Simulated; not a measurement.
# BaLaMgRuO6 (I-4): the equilibrium volume, part 2 of 2

At what volume is BaLaMgRuO6 (I-4) free of pressure?

DFT PBE, scalar-relativistic, plane waves, PAW. The steps go on from the part before.

### 3 Relaxing cell and atoms

Input file input.yaml:

```yaml
crystal:
  lattice:
    - [-2.84178596, 2.84178596, 4.08845804]
    - [2.84178596, -2.84178596, 4.08845804]
    - [2.84178596, 2.84178596, -4.08845804]
  atoms:
    - { symbol: Ba, position: [0.0, 0.0, 0.0] }
    - { symbol: La, position: [0.5, 0.5, 0.0] }
    - { symbol: Mg, position: [0.25, 0.75, 0.5] }
    - { symbol: O, position: [0.993381, 0.493381, 0.5], spin: 0.16 }
    - { symbol: O, position: [0.535731, 0.522273, 0.592774], spin: 0.15 }
    - { symbol: O, position: [0.057043, 0.464269, 0.986542], spin: 0.15 }
    - { symbol: O, position: [0.506619, 0.006619, 0.5], spin: 0.16 }
    - { symbol: O, position: [0.477727, 0.070501, 0.013458], spin: 0.15 }
    - { symbol: O, position: [0.929499, 0.942957, 0.407226], spin: 0.15 }
    - { symbol: Ru, position: [0.75, 0.25, 0.5], spin: 1.65 }
basis:
  ecutwfc: 420
kpoints:
  mp_grid: { grid: [8, 8, 8] }
hamiltonian:
  xc: pbe
scf:
  occupations: { method: gaussian, width: 0.02 }
  lower_state_search: "off"
output:
  forces: true
  stress: true
  eigenvalues: true
  populations: true
magnetization:
  spin_polarized: true
relax:
  adjacent_minimum: "off"
  f_tol: 0.005
  max_steps: 80
  cell: { stress_tol: 0.05 }
```

The run is started by

```bash
> dft run input.yaml --threads 8 --pin off --max-ram 14336MiB --backend cpu --events-out ev --progress --plain --runs-dir out
```

Standard output:

```text
Warning: RAYON_NUM_THREADS=8 ignored (pool sized by the plan → 8); use --threads N
La: projections on atomic orbitals take those of the free atom [Kr 4d10] 4f0 5s2 5p6 5d1 6s2, of charge +0.00 (hamiltonian.pseudopotentials.projection_atoms); the dataset's partial waves leave at most 1.9e-5 of an orbital's norm unspanned inside its sphere
Engine: dft, x86_64-unknown-linux-gnu
Pseudopotentials: kind: paw
Pseudopotential: Ba, paw, valence charge 10, recommended cutoff 420 eV (normal), Ba.paw
Pseudopotential: La, paw, valence charge 11, recommended cutoff 420 eV (normal), La.paw
Pseudopotential: Mg, paw, valence charge 10, recommended cutoff 420 eV (normal), Mg.paw
Pseudopotential: O, paw, valence charge 6, recommended cutoff 420 eV (normal), O.paw
Pseudopotential: Ru, paw, valence charge 16, recommended cutoff 420 eV (normal), Ru.paw
Functional definition: PBE
  parameter kappa = 0.804
  parameter beta = 0.06672455060314922
  exchange = pbe_x(kappa = kappa, mu = beta*pi^2/3)
  correlation = pbe_c(beta = beta)
Crystal: 10 atoms, lattice volume = 132.069 Å³
Basis set: ecut = 420 eV, 2653 PW (Γ), exchange–correlation on 80×80×80 points (8 copies of the dense FFT grid, shifted against one another)
Bands: 53, of which v1, the nominal top of the filled ones, is band 42 counted from 1 (41 counted from 0)
Symmetry: 4 space group operations
Space group: I-4 (ITA 82), of the structure as read, at distance tolerance 5.1e-5 Å
Magnetic group: BNS 82.39 (UNI 699), of the structure as read, at distance tolerance 5.1e-5 Å
k-points: 78 of 512 (time reversal used)
Non-local potential: Ba, projectors of the file, l = 0: 3, l = 1: 2, l = 2: 2, l = 3: 2
Non-local potential: La, projectors of the file, l = 0: 3, l = 1: 2, l = 2: 2, l = 3: 3
Non-local potential: Mg, projectors of the file, l = 0: 3, l = 1: 2, l = 2: 1
Non-local potential: O, projectors of the file, l = 0: 2, l = 1: 2, l = 2: 1
Non-local potential: Ru, projectors of the file, l = 0: 3, l = 1: 2, l = 2: 2, l = 3: 1
PAW form: soft (Blöchl's): semilocal exchange-correlation on the pseudo side does not see the compensation charge
PAW one-centre angular grid: Ba, 194 points (default); XC on 64 Gauss nodes
PAW one-centre angular grid: La, 590 points (default); XC on 64 Gauss nodes
PAW one-centre angular grid: Mg, 110 points (default); XC on 64 Gauss nodes
PAW one-centre angular grid: O, 110 points (default); XC on 64 Gauss nodes
PAW one-centre angular grid: Ru, 590 points (default); XC on 64 Gauss nodes
Initial density: superposition of atomic densities (chi_scale 0.1, normalization cell, long waves kept (reshape's long-wave potential 0.00 eV rms))
Starting moments: Σ|m| = 2.57 μB on 7 of 10 sites
Initial wavefunctions: pseudopotential atomic-orbital guess
Functional: x = pbe(κ = 0.804, μ = 0.2195149727645171), c = pbe(β = 0.06672455060314922)
SCF iter   1: F=—  HF=-23424.945309 eV  |F-HF|=—  |Δ(HF+E_count)|=         —  Δρ=1.65e-1 (↑1.65e-1 ↓9.92e-2)  dr2=1.84e2  dr2_m=1.78e0  M=0.618 μB ∫|m|=0.816 μB  β_m=0.30  ethr=3.10e-3  ⟨swp⟩=7.7  Hψ=33675  notcnv=0
preconditioner: auto → Kerker (q_TF=auto, 2.525 Å⁻¹)  [metal: Δε(μ)=0.000 eV  Ē_g=10.301 eV  σ=0.020 eV  W_gap=0.00  n_scr=26 (ndim 8)  ℏωp=25.6 eV  f_vac=0.000  D(μ)=73.13/eV (n_scr^D=2220)]
spin=Collinear: Kerker preconditioning applied to the charge; magnetization (m = ρ↑ − ρ↓) channel mixes plain (no charge-response kernel on spin).
SCF iter   2: F=—  HF=-23416.968451 eV  |F-HF|=—  |Δ(HF+E_count)|=    7.98e0  Δρ=4.38e-2 (↑4.38e-2 ↓3.08e-2)  dr2=4.76e0  dr2_m=3.81e-1  M=2.583 μB ∫|m|=2.591 μB  β_m=1.00  ethr=3.10e-3  ⟨swp⟩=7.0  Hψ=24708  notcnv=0  defer=464
SCF iter   3: F=—  HF=-23416.529548 eV  |F-HF|=—  |Δ(HF+E_count)|=   4.39e-1  Δρ=2.75e-2 (↑2.75e-2 ↓2.51e-2)  dr2=3.18e0  dr2_m=9.36e-2  M=3.000 μB ∫|m|=3.042 μB  β_m=1.00  ethr=3.10e-3  ⟨swp⟩=3.3  Hψ=10969  notcnv=0  defer=978
SCF iter   4: F=—  HF=-23415.459455 eV  |F-HF|=—  |Δ(HF+E_count)|=    1.07e0  Δρ=9.99e-3 (↑8.67e-3 ↓9.99e-3)  dr2=4.36e-1  dr2_m=8.90e-3  M=3.000 μB ∫|m|=3.064 μB  β_m=0.30  ethr=3.10e-3  ⟨swp⟩=6.0  Hψ=27057  notcnv=0  defer=599
SCF iter   5: F=—  HF=-23415.472842 eV  |F-HF|=—  |Δ(HF+E_count)|=   1.34e-2  Δρ=5.11e-3 (↑5.11e-3 ↓5.05e-3)  dr2=1.84e-1  dr2_m=1.32e-3  M=3.000 μB ∫|m|=3.068 μB  β_m=0.30  ethr=5.25e-4  ⟨swp⟩=4.5  Hψ=13034  notcnv=0  defer=632
Mixer restart at iter 5: flushing history
spin-set hold released at iteration 5 (site moments contracting): the magnetisation degrees of freedom join the quasi-Newton model from the next iteration; the mixer history was flushed
SCF iter   6: F=—  HF=-23415.487092 eV  |F-HF|=—  |Δ(HF+E_count)|=   1.43e-2  Δρ=3.96e-3 (↑3.96e-3 ↓3.69e-3)  dr2=1.27e-1  dr2_m=4.93e-4  M=3.000 μB ∫|m|=3.072 μB  β_m=0.65  ethr=2.22e-4  ⟨swp⟩=3.7  Hψ=10277  notcnv=0  defer=600
SCF iter   7: F=—  HF=-23415.485666 eV  |F-HF|=—  |Δ(HF+E_count)|=   1.43e-3  Δρ=2.48e-3 (↑1.90e-3 ↓2.48e-3)  dr2=4.86e-2  dr2_m=4.23e-4  M=3.000 μB ∫|m|=3.079 μB  β_m=0.64  ethr=1.53e-4  ⟨swp⟩=4.8  Hψ=15737  notcnv=0  defer=645
SCF iter   8: F=—  HF=-23415.475847 eV  |F-HF|=—  |Δ(HF+E_count)|=   9.82e-3  Δρ=9.78e-4 (↑9.54e-4 ↓9.78e-4)  dr2=1.65e-2  dr2_m=1.57e-5  M=3.000 μB ∫|m|=3.081 μB  β_m=0.82  ethr=5.86e-5  ⟨swp⟩=2.6  Hψ=14721  notcnv=0  defer=652
SCF iter   9: F=—  HF=-23415.470207 eV  |F-HF|=—  |Δ(HF+E_count)|=   5.64e-3  Δρ=2.84e-4 (↑2.82e-4 ↓2.84e-4)  dr2=8.03e-4  dr2_m=1.16e-5  M=3.000 μB ∫|m|=3.081 μB  β_m=0.85  ethr=1.99e-5  ⟨swp⟩=3.6  Hψ=15074  notcnv=0  defer=652
SCF iter  10: F=—  HF=-23415.469983 eV  |F-HF|=—  |Δ(HF+E_count)|=   2.24e-4  Δρ=1.72e-4 (↑1.30e-4 ↓1.72e-4)  dr2=1.63e-4  dr2_m=1.81e-6  M=3.000 μB ∫|m|=3.080 μB  β_m=0.85  ethr=9.68e-7  ⟨swp⟩=2.4  Hψ=14867  notcnv=0  defer=653
SCF iter  11: F=—  HF=-23415.469971 eV  |F-HF|=—  |Δ(HF+E_count)|=   1.16e-5  Δρ=1.19e-4 (↑8.87e-5 ↓1.19e-4)  dr2=5.88e-5  dr2_m=6.65e-7  M=3.000 μB ∫|m|=3.080 μB  β_m=0.80  ethr=1.96e-7  ⟨swp⟩=2.1  Hψ=12125  notcnv=0  defer=653
SCF iter  12: F=—  HF=-23415.469929 eV  |F-HF|=—  |Δ(HF+E_count)|=   4.23e-5  Δρ=3.44e-5 (↑3.07e-5 ↓3.44e-5)  dr2=5.14e-6  dr2_m=1.36e-7  M=3.000 μB ∫|m|=3.080 μB  β_m=0.78  ethr=7.09e-8  ⟨swp⟩=2.1  Hψ=13487  notcnv=0  defer=655
SCF iter  13: F=—  HF=-23415.469929 eV  |F-HF|=—  |Δ(HF+E_count)|=   2.77e-7  Δρ=1.42e-5 (↑8.34e-6 ↓1.42e-5)  dr2=5.80e-7  dr2_m=5.80e-8  M=3.000 μB ∫|m|=3.080 μB  β_m=0.89  ethr=6.20e-9  ⟨swp⟩=2.0  Hψ=13154  notcnv=0  defer=653
iter 14 did not close the SCF: its close was put off until two iterations running show no level that it waits for move by more than its bar (scf_convergence_deferred on its scf_iter line)
SCF iter  14: F=-23415.469929 eV  HF=-23415.469929 eV  |F-HF|=1.99e-8  |Δ(HF+E_count)|=   2.03e-8  Δρ=2.35e-6 (↑2.35e-6 ↓2.21e-6)  dr2=5.10e-8  dr2_m=4.40e-10  M=3.000 μB ∫|m|=3.080 μB  β_m=0.94  ethr=1.20e-10  ⟨swp⟩=12.1  Hψ=43162  notcnv=0
iter 15 did not close the SCF: its close was put off until two iterations running show no level that it waits for move by more than its bar (scf_convergence_deferred on its scf_iter line)
SCF iter  15: F=-23415.469929 eV  HF=-23415.469929 eV  |F-HF|=5.17e-9  |Δ(HF+E_count)|=   2.35e-9  Δρ=9.95e-7 (↑9.22e-7 ↓9.95e-7)  dr2=9.51e-9  dr2_m=8.56e-11  M=3.000 μB ∫|m|=3.080 μB  β_m=0.97  ethr=6.15e-11  ⟨swp⟩=2.0  Hψ=28464  notcnv=0
SCF iter  16: F=-23415.469929 eV  HF=-23415.469929 eV  |F-HF|=1.40e-9  |Δ(HF+E_count)|=   1.89e-9  Δρ=4.71e-7 (↑4.36e-7 ↓4.71e-7)  dr2=1.85e-9  dr2_m=1.18e-11  M=3.000 μB ∫|m|=3.080 μB  ethr=1.15e-11  ⟨swp⟩=1.6  Hψ=22797  notcnv=0
SCF 1 converged in 16 iterations: F = -23415.469929 eV  dr2 = 1.85e-9
relax step   1: F+E_penalty+E_count = -23415.46992890 eV  Δ(F+E_penalty+E_count) = +0.000e0 eV  max|allowed force component| = 3.219e-1 eV/Å  Δτ_max = 0.0000 Å  P = -3.225 GPa  Ω = 132.069 Å³  (16 SCF iters, dr2 threshold 1.00e-7 eV, accepted)
[... from here on, the SCF cycles and remarks between the steps are left out ...]
relax step   2: F+E_penalty+E_count = -23415.50968133 eV  Δ(F+E_penalty+E_count) = -3.975e-2 eV  max|allowed force component| = 5.049e-2 eV/Å  Δτ_max = 0.0205 Å  P = +0.742 GPa  Ω = 129.030 Å³  energy of the carried Pulay correction = +1.056e-2 eV  (7 SCF iters, dr2 threshold 1.00e-6 eV, accepted)
relax step   3: F+E_penalty+E_count = -23415.51044650 eV  Δ(F+E_penalty+E_count) = -7.652e-4 eV  max|allowed force component| = 2.925e-2 eV/Å  Δτ_max = 0.0100 Å  P = -0.055 GPa  Ω = 129.655 Å³  energy of the carried Pulay correction = +8.372e-3 eV  (5 SCF iters, dr2 threshold 1.00e-6 eV, accepted)
relax step   4: F+E_penalty+E_count = -23415.51066353 eV  Δ(F+E_penalty+E_count) = -2.170e-4 eV  max|allowed force component| = 5.464e-3 eV/Å  Δτ_max = 0.0040 Å  P = -0.063 GPa  Ω = 129.669 Å³  energy of the carried Pulay correction = +8.322e-3 eV  (6 SCF iters, dr2 threshold 5.35e-8 eV, accepted)
relax step   5: F+E_penalty+E_count = -23415.51106734 eV  Δ(F+E_penalty+E_count) = -4.038e-4 eV  max|allowed force component| = 8.672e-3 eV/Å  Δτ_max = 0.0032 Å  P = +0.012 GPa  Ω = 129.566 Å³  energy of the carried Pulay correction = +8.682e-3 eV  (6 SCF iters, dr2 threshold 1.67e-8 eV, accepted)
relax step   6: F+E_penalty+E_count = -23415.51098615 eV  Δ(F+E_penalty+E_count) = +8.119e-5 eV  max|allowed force component| = 7.523e-4 eV/Å  Δτ_max = 0.0007 Å  P = +0.002 GPa  Ω = 129.593 Å³  energy of the carried Pulay correction = +8.589e-3 eV  (5 SCF iters, dr2 threshold 4.70e-9 eV, accepted)
relax step   7: F+E_penalty+E_count = -23415.50326522 eV  Δ(F+E_penalty+E_count) = +7.721e-3 eV  max|allowed force component| = 5.437e-4 eV/Å  Δτ_max = 0.0000 Å  P = -0.105 GPa  Ω = 129.593 Å³  stress off target by 1.10e-1 GPa  SCF on the basis re-selected at this cell (its energy is not comparable with the rows above)  (6 SCF iters)
relax step   8: F+E_penalty+E_count = -23415.50364139 eV  Δ(F+E_penalty+E_count) = -3.762e-4 eV  max|allowed force component| = 1.097e-4 eV/Å  Δτ_max = 0.0004 Å  P = -0.002 GPa  Ω = 129.495 Å³  energy of the carried Pulay correction = +3.425e-4 eV  (5 SCF iters, dr2 threshold 3.01e-8 eV, accepted)
relax step   9: F+E_penalty+E_count = -23415.50326832 eV  Δ(F+E_penalty+E_count) = +3.731e-4 eV  max|allowed force component| = 1.269e-4 eV/Å  Δτ_max = 0.0000 Å  P = -0.004 GPa  Ω = 129.495 Å³  stress off target by 4.54e-3 GPa  SCF on the basis re-selected at this cell (its energy is not comparable with the rows above)  (5 SCF iters)
basis re-selected at this cell: Δ(F+E_penalty+E_count) = +3.731e-4 eV, ΔP = -0.003 GPa vs the last step (what re-selecting the basis moved, of the pressure what is left beyond the Pulay correction that the steps carried, after the strain that the cell walked since its last selection, with what the two solves' SCF thresholds leave and, on support functions, any second-order correction that the steps lacked; it is no measure of the basis error at this ecutwfc). This SCF's stress stands 4.54e-3 GPa from its target on what of the cell is left free (relax.cell.stress_tol is 5.00e-2 GPa) and its largest allowed force component is 1.27e-4 eV/Å (relax.f_tol is 5.00e-3 eV/Å): within both
SCF converged after 5 iterations
Magnetization: 3.0000 μB (43.0000 up, 40.0000 down)
Absolute magnetization: 3.0802 μB (∫|ρ↑−ρ↓|, with the PAW one-centre terms)
Spin contamination: 0.0080 ħ² per cell (⟨S²⟩ above its minimum at these occupations)
Per-site moments (μB) at R_I (Å): [(0.013519355727758805, 1.116794927022945), (0.01935523548719289, 1.0302944439333774), (0.0004382587726143076, 0.8633620785204099), (0.14413304538229546, 0.8133235315463146), (0.1326101175790668, 0.8148131588408127), (0.13261011757906702, 0.8148131588408126), (0.1441330453822955, 0.8133235315463146), (0.132610117579067, 0.8148131588408123), (0.13261011757906702, 0.8148131588408122), (1.4776793188773847, 0.8133235315463146)]
Free energy (F): -23415.503268 eV
Harris-Foulkes:  -23415.503268 eV  (|F-HF|=2.18e-11)
Internal energy: -23415.503268 eV  (E = F + TS)
E sigma→0 (E₀):  -23415.503268 eV
Fermi energy:    11.312873 eV
--- Per-component energies (eV) ---
  E_band       = -470.941971
  E_kinetic    = 1998.513564
  E_local      = -5952.971558  (includes V_loc(G=0)·N_el)
  E_nonlocal   = 878.314639
  E_hartree    = 2146.797368
  E_xc         = -972.392332
  E_vxc        = -1128.313390  (∫ρ·V_xc dr)
  E_paw        = -15342.027417  (= ΣΔE_a)
  E_vpaw       = -560.094342  (= ΣTr[D̂ρ^β])
  E_aug_tail   = 0.014580  (compensation charges beyond the density's cutoff)
  E_ewald      = -6171.752112
  E_smearing   = -0.000000  (= −TS)
  E_closure    = 0.000000  (closes the sum)
  Σ components = -23415.503268   (vs F -23415.503268, Δ=0.00e0)
--- Forces (eV/Å), atoms counted from 1 ---
  atom   1  Ba     0.00000000     0.00000000     0.00000000
  atom   2  La    -0.00000000    -0.00000000     0.00000000
  atom   3  Mg     0.00000000     0.00000000     0.00000000
  atom   4  O      0.00000000    -0.00000000    -0.00012689
  atom   5  O     -0.00000417    -0.00012086     0.00001595
  atom   6  O      0.00012086    -0.00000417    -0.00001595
  atom   7  O      0.00000000     0.00000000     0.00012689
  atom   8  O     -0.00012086     0.00000417    -0.00001595
  atom   9  O      0.00000417     0.00012086     0.00001595
  atom  10  Ru     0.00000000     0.00000000     0.00000000
  max |Σ_I F_I| component: 1.73e-18 eV/Å
--- Stress (GPa, compression-positive) ---
       -0.004537      -0.000000       0.000000
        0.000000      -0.004537       0.000000
        0.000000       0.000000      -0.003645
  P = ⅓ Tr σ = -0.0042 GPa (-0.042 kbar)
--- Band table (eV; the first three rows and the last of 156) ---
  k-point 0 ↑: bands = ["-63.7449", "-62.5427", "-33.7198", "-33.7198", "-33.7187", "-29.3062", "-29.3031", "-29.3031", "-20.2672", "-14.1146", "-6.9036", "-6.5900", "-6.1847", "-6.1847", "-6.1311", "-5.9900", "-3.9407", "-3.9407", "-3.6117", "0.2050", "0.2050", "0.2839", "5.2443", "5.7635", "5.8179", "6.3321", "6.3321", "6.3701", "7.5068", "7.5068", "7.5702", "8.7644", "8.9023", "8.9023", "9.3061", "9.5387", "9.5387", "9.8218", "9.9331", "9.9331", "10.6821", "10.7957", "10.7957", "14.3312", "14.4165", "14.5652", "14.5652", "14.5881", "14.6859", "14.7006", "14.7798", "14.7798", "14.8738"]
[... 3 lines left out ...]
--- Relaxed structure (7 steps of the walk, 7 accepted, 2 SCFs on fresh bases) ---
  F+E_penalty+E_count = -23415.50326832 eV   max|allowed force component| = 1.269e-4 eV/Å   (the final SCF, on the basis selected at the relaxed cell)
  cell:  # Å, volume = 129.4948 Å³
    - [-2.822164089146805, 2.822164089146805, 4.064692388040545]
    - [2.822164089146805, -2.822164089146805, 4.064692388040545]
    - [2.822164089146805, 2.822164089146805, -4.064692388040545]
  atoms:
    - { symbol: Ba, position: [-1.2934149759042206e-20, 2.068742406641368e-20, 1.8360717620992117e-20] }
    - { symbol: La, position: [0.5, 0.5, -2.554403916704997e-20] }
    - { symbol: Mg, position: [0.24999999999999997, 0.75, 0.49999999999999994] }
    - { symbol: O, position: [0.9925390683450632, 0.49253906834506317, 0.5] }
    - { symbol: O, position: [0.5378178218673142, 0.5226601073889336, 0.5935099684443863] }
    - { symbol: O, position: [0.055692146577071944, 0.4621821781326857, 0.9848422855216195] }
    - { symbol: O, position: [0.5074609316549369, 0.007460931654936867, 0.5] }
    - { symbol: O, position: [0.47733989261106646, 0.07084986105545266, 0.015157714478380657] }
    - { symbol: O, position: [0.9291501389445473, 0.9443078534229281, 0.4064900315556137] }
    - { symbol: Ru, position: [0.75, 0.24999999999999997, 0.49999999999999994] }
--- Löwdin populations: 10 sites ---
  site symbol       q [e]    m [muB]
     0     Ba      8.1983     0.0132
     1     La     10.1387     0.0614
     2     Mg      8.4044     0.0009
     3      O      6.8763     0.1850
     4      O      6.8473     0.1702
     5      O      6.8473     0.1702
     6      O      6.8763     0.1850
     7      O      6.8473     0.1702
     8      O      6.8473     0.1702
     9     Ru     14.5275     1.8355
  spilling = 0.007101 (of n_electrons = 83.000000)
```

Wall time 94 s (8 threads of Intel Xeon 6975P-C (Granite Rapids), shared host); peak memory 1.3 GiB.

Step by step:

```csv
step,energy from step 1 (meV/atom),largest force component (eV/Å),pressure (GPa),volume (Å³/atom)
1,0.0,0.322,-3.22,13.207
2,-4.0,0.050,0.74,12.903
3,-4.1,0.029,-0.05,12.965
4,-4.1,0.005,-0.06,12.967
5,-4.1,0.009,0.01,12.957
6,-4.1,0.001,0.00,12.959
7,-3.3,0.001,-0.11,12.959
8,-3.4,0.000,0.00,12.949
9,-3.3,0.000,0.00,12.949
```

Step 1 is the start. Step 7 repeats a cell on a basis chosen anew, so the energy can jump there without a move. Step 9 repeats the geometry before it on a plane-wave basis chosen anew for the final cell, which leaves the energy as it was. The run keeps the 4 symmetry operations that it found, so it can't reach a distortion that breaks them.

Result: volume 12.949 Å³/atom, pressure 0.00 GPa, gap on the mesh 0.35 eV, spin moments in the atoms' spheres O 0.14, 0.13; Ru 1.48 μB.

### 4 The cell, before and after

The cell before and after:

| cell as typed | before | after | change |
| --- | --- | --- | --- |
| a (Å) | 5.733 | 5.697 | -0.6 % |
| b (Å) | 5.733 | 5.697 | -0.6 % |
| c (Å) | 5.733 | 5.697 | -0.6 % |
| α (°) | 120.57 | 120.61 | +0.04° |
| β (°) | 120.57 | 120.61 | +0.04° |
| γ (°) | 89.02 | 88.95 | -0.06° |
| volume (Å³/atom) | 13.207 | 12.949 | -1.9 % |
| shortest distance (Å) | 1.990 | 1.972 | -0.9 % |
| space group | I-4 | I-4 | same |

### 5 Outcome

The summary covers parts 1 to 2. Changes of volume or cell count from the first structure of part 1.

| quantity | value |
| --- | --- |
| volume | 12.949 Å³/atom |
| pressure | 0.00 GPa |
| conventional cell | a = 5.644 Å, b = 5.644 Å, c = 8.129 Å, α = 90.00°, β = 90.00°, γ = 90.00° |
| gap on the mesh | 0.35 eV |
| spin moments in spheres | O 0.14, 0.13; Ru 1.48 μB |

What this shows: Over the 2 runs shown the cell moved from 13.21 to 12.95 Å³/atom, a change of -1.9 %, where the pressure is zero within 0.01 GPa.

The gaps are Kohn-Sham values of a semilocal functional, not quasiparticle or optical gaps. Such gaps usually fall short of the measured ones. Spin-orbit coupling is left out, though the cell holds La; it can move the gap.
